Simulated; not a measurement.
Input of a run:

File input.yaml:

```yaml
crystal:
  lattice:
    - [2.2219760738, 1.2828584843, 7.2598916063]
    - [-2.2219760738, 1.2828584843, 7.2598916063]
    - [0.0, -2.5657169687, 7.2598916063]
  atoms:
    - { symbol: Pb, position: [0.258288, 0.258288, 0.258288] }
    - { symbol: Pb, position: [0.741712, 0.741712, 0.741712] }
    - { symbol: Te, position: [0.5, 0.5, 0.5] }
    - { symbol: S, position: [0.0, 0.0, 0.0] }
hamiltonian:
  xc: pbesol
  pseudopotentials: { kind: paw }
kpoints:
  mp_grid: { grid: [7, 7, 7] }
  band_path:
    path:
      - [[0.0, 0.0, 0.0], [0.5, 0.0, 0.0], [0.5, 0.1874830832, -0.1874830832]]
      - [[0.8125169168, 0.5, 0.1874830832], [0.5, 0.5, 0.5], [0.0, 0.0, 0.0], [0.3437415416, 0.0, -0.3437415416]]
      - [[0.6562584584, 0.3437415416, 0.0], [0.5, 0.5, 0.0], [0.6562584584, 0.6562584584, 0.1874830832], [0.5, 0.5, 0.5]]
      - [[0.5, 0.0, 0.0], [0.8125169168, 0.3437415416, 0.3437415416]]
    npoints: 14
scf:
  occupations: { method: fermi_dirac, width: 0.05 }
  n_extra_bands: 10
output:
  forces: true
  stress: true
  eigenvalues: true
  fatbands: true
  write_density: true
  write_potential: true
  elf: true
  volumetric_format: npy
```

Potentials or basis: built-in PAW.

The run is started by

```bash
$ dft run input.yaml --threads 2 --pin off --max-ram 5632MiB --backend cpu --events-out ev --progress --plain --runs-dir out
```

What does it give for the band gap on the k mesh?

0.67 eV, direct.

What does it give for the band gap along the path?

0.56 eV, indirect (least direct gap 0.59 eV).

What does it give for the pressure?

-2.6 GPa.

Levels at the corners of the path, in eV from the valence-band top:
| point | band 23 | band 24 | band 25 | band 26 | band 27 | band 28 |
| --- | --- | --- | --- | --- | --- | --- |
| Γ | -0.63 | -0.63 | 0.00 | 0.67 | 1.66 | 1.66 |
| L | -1.94 | -1.85 | -1.70 | 3.01 | 3.06 | 3.41 |
| B1 | -2.28 | -1.27 | -1.26 | 2.22 | 2.49 | 3.13 |
| B | -2.28 | -1.27 | -1.26 | 2.22 | 2.49 | 3.13 |
| Z | -0.83 | -0.75 | -0.75 | 2.22 | 2.52 | 2.66 |
| Γ | -0.63 | -0.63 | 0.00 | 0.67 | 1.66 | 1.66 |
| X | -2.03 | -1.74 | -0.62 | 1.66 | 2.73 | 3.14 |
| Q | -2.03 | -1.74 | -0.62 | 1.66 | 2.73 | 3.14 |
| F | -1.11 | -0.97 | -0.03 | 0.56 | 1.69 | 1.73 |
| P1 | -1.72 | -1.13 | -0.53 | 1.08 | 1.98 | 2.43 |
| Z | -0.83 | -0.75 | -0.75 | 2.22 | 2.52 | 2.66 |
| L | -1.94 | -1.85 | -1.70 | 3.01 | 3.06 | 3.41 |
| P | -1.72 | -1.13 | -0.53 | 1.08 | 1.98 | 2.43 |

Caveat: the k mesh misses the band edges, so the gap on the mesh is wider than the one along the path; spin-orbit coupling is left out, which as a rule narrows the gap of such compounds by several tenths of an eV; the PAW data sets come from PBE, with cores solved anew for the run's functional, which leaves a small shift of forces and pressure.

Timing: the PBEsol band structure behind this (4 atoms in its input) took 8.4 s of wall time on 2 threads of Intel Xeon 6975P-C (Granite Rapids), with a peak memory of 0.65 GiB. The host was shared with other jobs. The program was a development build.
